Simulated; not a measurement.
# CuCO (doublet): PBE, r2SCAN, PBE0, B3LYP, wB97M-V, B2PLYP, RPA-PBE over vertical spin and charge gaps, def2-SVP, part 2 of 3

Gaussian basis; def2-SVP, all electrons in the functionals, frozen cores in the correlation of double hybrids and RPA. The steps go on from the part before.

## 12. PBE0, charge 1, singlet

Contents of in.yaml:

```yaml
crystal:
  periodic: [false, false, false]
  atoms:
    - {symbol: Cu, position_ang: [0.000000, 0.000000, 1.656000]}
    - {symbol: C, position_ang: [0.000000, 0.000000, -0.265600]}
    - {symbol: O, position_ang: [0.000000, 0.000000, -1.390400]}
basis:
  gaussian: {orbitals: def2-SVP}
total_charge: 1
hamiltonian: {xc: {name: PBE0}}
output: {forces: true, orbitals: {seedname: orbitals}}
```

The run is started by

```
$ dft run in.yaml --threads 1 --pin off --events-out ev --progress --plain --max-ram 3968MiB --backend cpu
```

The log of the run, cut to the lines that bear on the results:

```text
Functional definition: PBE0
  name "PBE0"
  cite "Adamo & Barone, J. Chem. Phys. 110, 6158 (1999) doi:10.1063/1.478522"
  cite "Perdew, Burke & Ernzerhof, Phys. Rev. Lett. 77, 3865 (1996) doi:10.1103/PhysRevLett.77.3865"
  parent pbe
[...]
620 factors; integrals over basis functions are off by at most 9.1e-4 eV
[...]
reference -47698.25363164 eV, -1752.8784899254 hartree; 21, 21 occupied and 38, 38 virtual orbitals, 620 factors
Total energy: -47698.25363164 eV, -1752.8784899254 hartree
Atom 0 at     0.000000     0.000000     1.656000 Å, force    -0.000000    -0.000000    -0.112578 eV/Å
Atom 1 at     0.000000     0.000000    -0.265600 Å, force    -0.000000     0.000000    -0.858229 eV/Å
Atom 2 at     0.000000     0.000000    -1.390400 Å, force     0.000000    -0.000000     0.970807 eV/Å
Dipole moment:    -0.000000    -0.000000     0.543386 e Å
```

It took 1.2 s on 1 thread of AMD EPYC 7R13, shared host.

From charge 0, doublet: +588.3 kJ/mol.

## 13. PBE0, charge 1, triplet

Changes to in.yaml since step 12:

```diff
@@ -9,3 +9,4 @@
 total_charge: 1
+magnetization: {spin_polarized: true, initial_magnetization: 2}
 hamiltonian: {xc: {name: PBE0}}
-output: {forces: true, orbitals: {seedname: orbitals}}
+output: {orbitals: {seedname: orbitals}}
```

Same command.

The log of the run, cut to the lines that bear on the results:

```text
Functional definition: PBE0
  name "PBE0"
  cite "Adamo & Barone, J. Chem. Phys. 110, 6158 (1999) doi:10.1063/1.478522"
  cite "Perdew, Burke & Ernzerhof, Phys. Rev. Lett. 77, 3865 (1996) doi:10.1103/PhysRevLett.77.3865"
  parent pbe
[...]
620 factors; integrals over basis functions are off by at most 9.1e-4 eV
[...]
mean field -47694.19958415 eV, -1752.7295064278 hartree, gradient 9.1e-6 eV, S^2 2.001629; 4 other end points of the search recorded, 0 dependent functions left out
reference -47694.19963601 eV, -1752.7295083338 hartree; 22, 20 occupied and 37, 39 virtual orbitals, 620 factors
Total energy: -47694.19963601 eV, -1752.7295083338 hartree
```

It took 6 s on 1 thread of AMD EPYC 7R13, shared host.

From the report: ⟨S²⟩ of the determinant 2.002 (pure triplet: 2.00).

From charge 0, doublet: +979.5 kJ/mol.

## 14. B3LYP, charge 0, doublet

Changes to in.yaml since step 13:

```diff
@@ -8,5 +8,3 @@
   gaussian: {orbitals: def2-SVP}
-total_charge: 1
-magnetization: {spin_polarized: true, initial_magnetization: 2}
-hamiltonian: {xc: {name: PBE0}}
-output: {orbitals: {seedname: orbitals}}
+magnetization: {spin_polarized: true, initial_magnetization: 1}
+hamiltonian: {xc: {name: B3LYP}}
```

Same command.

The log of the run, cut to the lines that bear on the results:

```text
Functional definition: B3LYP
  name "B3LYP"
  cite "Stephens, Devlin, Chabalowski & Frisch, J. Phys. Chem. 98, 11623 (1994) doi:10.1021/j100096a001"
  cite "Becke, Phys. Rev. A 38, 3098 (1988) doi:10.1103/PhysRevA.38.3098"
  cite "Lee, Yang & Parr, Phys. Rev. B 37, 785 (1988) doi:10.1103/PhysRevB.37.785"
  cite "Vosko, Wilk & Nusair, Can. J. Phys. 58, 1200 (1980) doi:10.1139/p80-159"
[...]
620 factors; integrals over basis functions are off by at most 9.1e-4 eV
[...]
mean field -47715.79628619 eV, -1753.5231705891 hartree, gradient 2.6e-5 eV, S^2 0.751017; 4 other end points of the search recorded, 0 dependent functions left out
reference -47715.79648584 eV, -1753.5231779261 hartree; 22, 21 occupied and 37, 38 virtual orbitals, 620 factors
Total energy: -47715.79648584 eV, -1753.5231779261 hartree
```

Run time: 4.5 s. Hardware: 1 thread of AMD EPYC 7R13, shared host.

From the report: ⟨S²⟩ of the determinant 0.751 (pure doublet: 0.75).

## 15. B3LYP, charge 0, quartet

Changes to in.yaml since step 14:

```diff
@@ -8,3 +8,3 @@
   gaussian: {orbitals: def2-SVP}
-magnetization: {spin_polarized: true, initial_magnetization: 1}
+magnetization: {spin_polarized: true, initial_magnetization: 3}
 hamiltonian: {xc: {name: B3LYP}}
```

The command is unchanged.

The log of the run, cut to the lines that bear on the results:

```text
Functional definition: B3LYP
  name "B3LYP"
  cite "Stephens, Devlin, Chabalowski & Frisch, J. Phys. Chem. 98, 11623 (1994) doi:10.1021/j100096a001"
  cite "Becke, Phys. Rev. A 38, 3098 (1988) doi:10.1103/PhysRevA.38.3098"
  cite "Lee, Yang & Parr, Phys. Rev. B 37, 785 (1988) doi:10.1103/PhysRevB.37.785"
  cite "Vosko, Wilk & Nusair, Can. J. Phys. 58, 1200 (1980) doi:10.1139/p80-159"
[...]
620 factors; integrals over basis functions are off by at most 9.1e-4 eV
[...]
mean field -47711.88598731 eV, -1753.3794697559 hartree, gradient 2.3e-5 eV, S^2 3.752512; 6 other end points of the search recorded, 0 dependent functions left out
reference -47711.88618818 eV, -1753.3794771375 hartree; 23, 20 occupied and 36, 39 virtual orbitals, 620 factors
Total energy: -47711.88618818 eV, -1753.3794771375 hartree
```

Run time: 6.5 s. Hardware: 1 thread of AMD EPYC 7R13, shared host.

From the report: ⟨S²⟩ of the determinant 3.753 (pure quartet: 3.75).

From charge 0, doublet: +377.3 kJ/mol.

## 16. B3LYP, charge 1, singlet

Changes to in.yaml since step 15:

```diff
@@ -8,3 +8,3 @@
   gaussian: {orbitals: def2-SVP}
-magnetization: {spin_polarized: true, initial_magnetization: 3}
+total_charge: 1
 hamiltonian: {xc: {name: B3LYP}}
```

Launched as before.

The log of the run, cut to the lines that bear on the results:

```text
Functional definition: B3LYP
  name "B3LYP"
  cite "Stephens, Devlin, Chabalowski & Frisch, J. Phys. Chem. 98, 11623 (1994) doi:10.1021/j100096a001"
  cite "Becke, Phys. Rev. A 38, 3098 (1988) doi:10.1103/PhysRevA.38.3098"
  cite "Lee, Yang & Parr, Phys. Rev. B 37, 785 (1988) doi:10.1103/PhysRevB.37.785"
  cite "Vosko, Wilk & Nusair, Can. J. Phys. 58, 1200 (1980) doi:10.1139/p80-159"
[...]
620 factors; integrals over basis functions are off by at most 9.1e-4 eV
[...]
mean field -47709.51890491 eV, -1753.2924810821 hartree, gradient 3.7e-5 eV, S^2 0.000000; 0 other end points of the search recorded, 0 dependent functions left out
reference -47709.51910327 eV, -1753.2924883715 hartree; 21, 21 occupied and 38, 38 virtual orbitals, 620 factors
Total energy: -47709.51910327 eV, -1753.2924883715 hartree
```

Wall time 1.2 s (1 thread of AMD EPYC 7R13, shared host).

From charge 0, doublet: +605.7 kJ/mol.

## 17. B3LYP, charge 1, triplet

Changes to in.yaml since step 16:

```diff
@@ -9,2 +9,3 @@
 total_charge: 1
+magnetization: {spin_polarized: true, initial_magnetization: 2}
 hamiltonian: {xc: {name: B3LYP}}
```

Launched as before.

The log of the run, cut to the lines that bear on the results:

```text
Functional definition: B3LYP
  name "B3LYP"
  cite "Stephens, Devlin, Chabalowski & Frisch, J. Phys. Chem. 98, 11623 (1994) doi:10.1021/j100096a001"
  cite "Becke, Phys. Rev. A 38, 3098 (1988) doi:10.1103/PhysRevA.38.3098"
  cite "Lee, Yang & Parr, Phys. Rev. B 37, 785 (1988) doi:10.1103/PhysRevB.37.785"
  cite "Vosko, Wilk & Nusair, Can. J. Phys. 58, 1200 (1980) doi:10.1139/p80-159"
[...]
620 factors; integrals over basis functions are off by at most 9.1e-4 eV
[...]
mean field -47705.40647983 eV, -1753.1413522480 hartree, gradient 1.1e-5 eV, S^2 2.001377; 4 other end points of the search recorded, 0 dependent functions left out
reference -47705.40673562 eV, -1753.1413616480 hartree; 22, 20 occupied and 37, 39 virtual orbitals, 620 factors
Total energy: -47705.40673562 eV, -1753.1413616480 hartree
```

It took 6 s on 1 thread of AMD EPYC 7R13, shared host.

From the report: ⟨S²⟩ of the determinant 2.001 (pure triplet: 2.00).

From charge 0, doublet: +1002.5 kJ/mol.

## 18. wB97M-V, charge 0, doublet

Changes to in.yaml since step 17:

```diff
@@ -8,4 +8,4 @@
   gaussian: {orbitals: def2-SVP}
-total_charge: 1
-magnetization: {spin_polarized: true, initial_magnetization: 2}
-hamiltonian: {xc: {name: B3LYP}}
+magnetization: {spin_polarized: true, initial_magnetization: 1}
+hamiltonian: {xc: {name: wB97M-V}}
+output: {forces: true, orbitals: {seedname: orbitals}}
```

The command is unchanged.

The log of the run:

```text
Functional definition: wB97M-V
  name "wB97M-V"
  cite "Mardirossian & Head-Gordon, J. Chem. Phys. 144, 214110 (2016) doi:10.1063/1.4952647"
  cite "Becke, J. Chem. Phys. 107, 8554 (1997) doi:10.1063/1.475007"
  cite "Vydrov & Van Voorhis, J. Chem. Phys. 133, 244103 (2010) doi:10.1063/1.3521275"
  # Of w^i u^j: cxij and so on, Table III.
  parameter omega = 0.3/bohr
  parameter cx = 0.15
  parameter cx01 = 1.007
  parameter cx10 = 0.259
  parameter css00 = 0.443
  parameter css04 = -1.437
  parameter css10 = -4.535
  parameter css20 = -3.390
  parameter css43 = 4.278
  parameter cos00 = 1.000
  parameter cos10 = 1.358
  parameter cos20 = 2.924
  parameter cos21 = -8.812
  parameter cos60 = -1.390
  parameter cos61 = 9.142
  parameter b = 6.0
  parameter c = 0.01
  gx(w, u) = 1 - cx + cx01*u + cx10*w
  gss(w, u) = css00 + css04*u^4 + css10*w + css20*w^2 + css43*w^4*u^3
  gos(w, u) = cos00 + cos10*w + (cos20 + cos21*u)*w^2 + (cos60 + cos61*u)*w^6
  exchange = spin_sum(e_x_unif_sr(omega)*gx(b97_w, b97_u_x)) + cx*exact_x_sr(omega) + exact_x_lr(omega)
  correlation = spin_sum(e_c_pw_mod_same_spin*gss(b97_w, b97_u_same))
      + integral(e_c_pw_mod_opposite_spin*gos(b97_w_opposite, b97_u_opposite)) + vv10(b, c)
620 factors; integrals over basis functions are off by at most 9.1e-4 eV
105 factors; integrals over basis functions are off by at most 9.1e-5 eV
mean field evaluation 1: about -47706.3094 eV, gradient 3.7e1 eV
mean field evaluation 2: about -47672.6367 eV, gradient 1.3e2 eV
mean field evaluation 4: about -47710.9462 eV, gradient 6.5e0 eV
mean field evaluation 8: about -47711.1723 eV, gradient 2.4e-1 eV
mean field evaluation 16: about -47711.1731 eV, gradient 8.0e-4 eV
mean field -47711.17305897 eV, -1753.3532701224 hartree, gradient 4.7e-5 eV, S^2 0.750985; 1 other end points of the search recorded, 0 dependent functions left out
the calculation of the forces begins
reference -47711.17310486 eV, -1753.3532718091 hartree; 22, 21 occupied and 37, 38 virtual orbitals, 620 factors
Total energy: -47711.17310486 eV, -1753.3532718091 hartree
Atom 0 at     0.000000     0.000000     1.656000 Å, force    -0.000000    -0.000000     0.107677 eV/Å
Atom 1 at     0.000000     0.000000    -0.265600 Å, force     0.000000     0.000000     0.454093 eV/Å
Atom 2 at     0.000000     0.000000    -1.390400 Å, force    -0.000000    -0.000000    -0.561770 eV/Å
Dipole moment:    -0.000000    -0.000000    -0.446476 e Å
```

Wall time 9 s (1 thread of AMD EPYC 7R13, shared host); peak memory 0.29 GiB.

From the report: ⟨S²⟩ of the determinant 0.751 (pure doublet: 0.75).

## 19. wB97M-V, charge 0, quartet

Changes to in.yaml since step 18:

```diff
@@ -8,4 +8,4 @@
   gaussian: {orbitals: def2-SVP}
-magnetization: {spin_polarized: true, initial_magnetization: 1}
+magnetization: {spin_polarized: true, initial_magnetization: 3}
 hamiltonian: {xc: {name: wB97M-V}}
-output: {forces: true, orbitals: {seedname: orbitals}}
+output: {orbitals: {seedname: orbitals}}
```

Launched as before.

The log of the run, cut to the lines that bear on the results:

```text
Functional definition: wB97M-V
  name "wB97M-V"
  cite "Mardirossian & Head-Gordon, J. Chem. Phys. 144, 214110 (2016) doi:10.1063/1.4952647"
  cite "Becke, J. Chem. Phys. 107, 8554 (1997) doi:10.1063/1.475007"
  cite "Vydrov & Van Voorhis, J. Chem. Phys. 133, 244103 (2010) doi:10.1063/1.3521275"
  # Of w^i u^j: cxij and so on, Table III.
[...]
  gx(w, u) = 1 - cx + cx01*u + cx10*w
[...]
620 factors; integrals over basis functions are off by at most 9.1e-4 eV
105 factors; integrals over basis functions are off by at most 9.1e-5 eV
[...]
mean field -47707.24956261 eV, -1753.2090842908 hartree, gradient 1.9e-5 eV, S^2 3.752819; 4 other end points of the search recorded, 0 dependent functions left out
reference -47707.24961114 eV, -1753.2090860741 hartree; 23, 20 occupied and 36, 39 virtual orbitals, 620 factors
Total energy: -47707.24961114 eV, -1753.2090860741 hartree
```

Wall time 23 s (1 thread of AMD EPYC 7R13, shared host); peak memory 0.32 GiB.

From the report: ⟨S²⟩ of the determinant 3.753 (pure quartet: 3.75).

From charge 0, doublet: +378.6 kJ/mol.

## 20. wB97M-V, charge 1, singlet

Changes to in.yaml since step 19:

```diff
@@ -8,4 +8,4 @@
   gaussian: {orbitals: def2-SVP}
-magnetization: {spin_polarized: true, initial_magnetization: 3}
+total_charge: 1
 hamiltonian: {xc: {name: wB97M-V}}
-output: {orbitals: {seedname: orbitals}}
+output: {forces: true, orbitals: {seedname: orbitals}}
```

The command is unchanged.

The log of the run, cut to the lines that bear on the results:

```text
Functional definition: wB97M-V
  name "wB97M-V"
  cite "Mardirossian & Head-Gordon, J. Chem. Phys. 144, 214110 (2016) doi:10.1063/1.4952647"
  cite "Becke, J. Chem. Phys. 107, 8554 (1997) doi:10.1063/1.475007"
  cite "Vydrov & Van Voorhis, J. Chem. Phys. 133, 244103 (2010) doi:10.1063/1.3521275"
  # Of w^i u^j: cxij and so on, Table III.
[...]
  gx(w, u) = 1 - cx + cx01*u + cx10*w
[...]
reference -47705.32085104 eV, -1753.1382054477 hartree; 21, 21 occupied and 38, 38 virtual orbitals, 620 factors
Total energy: -47705.32085104 eV, -1753.1382054477 hartree
Atom 0 at     0.000000     0.000000     1.656000 Å, force    -0.000000    -0.000000     0.102333 eV/Å
Atom 1 at     0.000000     0.000000    -0.265600 Å, force     0.000000     0.000000    -1.146009 eV/Å
Atom 2 at     0.000000     0.000000    -1.390400 Å, force    -0.000000    -0.000000     1.043676 eV/Å
Dipole moment:    -0.000000    -0.000000     0.532984 e Å
```

Run time: 4.5 s. Hardware: 1 thread of AMD EPYC 7R13, shared host.

From charge 0, doublet: +564.7 kJ/mol.

## 21. wB97M-V, charge 1, triplet

Changes to in.yaml since step 20:

```diff
@@ -9,3 +9,4 @@
 total_charge: 1
+magnetization: {spin_polarized: true, initial_magnetization: 2}
 hamiltonian: {xc: {name: wB97M-V}}
-output: {forces: true, orbitals: {seedname: orbitals}}
+output: {orbitals: {seedname: orbitals}}
```

Same command.

The log of the run, cut to the lines that bear on the results:

```text
Functional definition: wB97M-V
  name "wB97M-V"
  cite "Mardirossian & Head-Gordon, J. Chem. Phys. 144, 214110 (2016) doi:10.1063/1.4952647"
  cite "Becke, J. Chem. Phys. 107, 8554 (1997) doi:10.1063/1.475007"
  cite "Vydrov & Van Voorhis, J. Chem. Phys. 133, 244103 (2010) doi:10.1063/1.3521275"
  # Of w^i u^j: cxij and so on, Table III.
[...]
  gx(w, u) = 1 - cx + cx01*u + cx10*w
[...]
620 factors; integrals over basis functions are off by at most 9.1e-4 eV
105 factors; integrals over basis functions are off by at most 9.1e-5 eV
[...]
mean field -47701.05026378 eV, -1752.9812642607 hartree, gradient 2.2e-5 eV, S^2 2.001293; 2 other end points of the search recorded, 0 dependent functions left out
reference -47701.05032941 eV, -1752.9812666727 hartree; 22, 20 occupied and 37, 39 virtual orbitals, 620 factors
Total energy: -47701.05032941 eV, -1752.9812666727 hartree
```

Wall time 12 s (1 thread of AMD EPYC 7R13, shared host); peak memory 0.3 GiB.

From the report: ⟨S²⟩ of the determinant 2.001 (pure triplet: 2.00).

From charge 0, doublet: +976.7 kJ/mol.

(Part 2 of 3 ends here.)
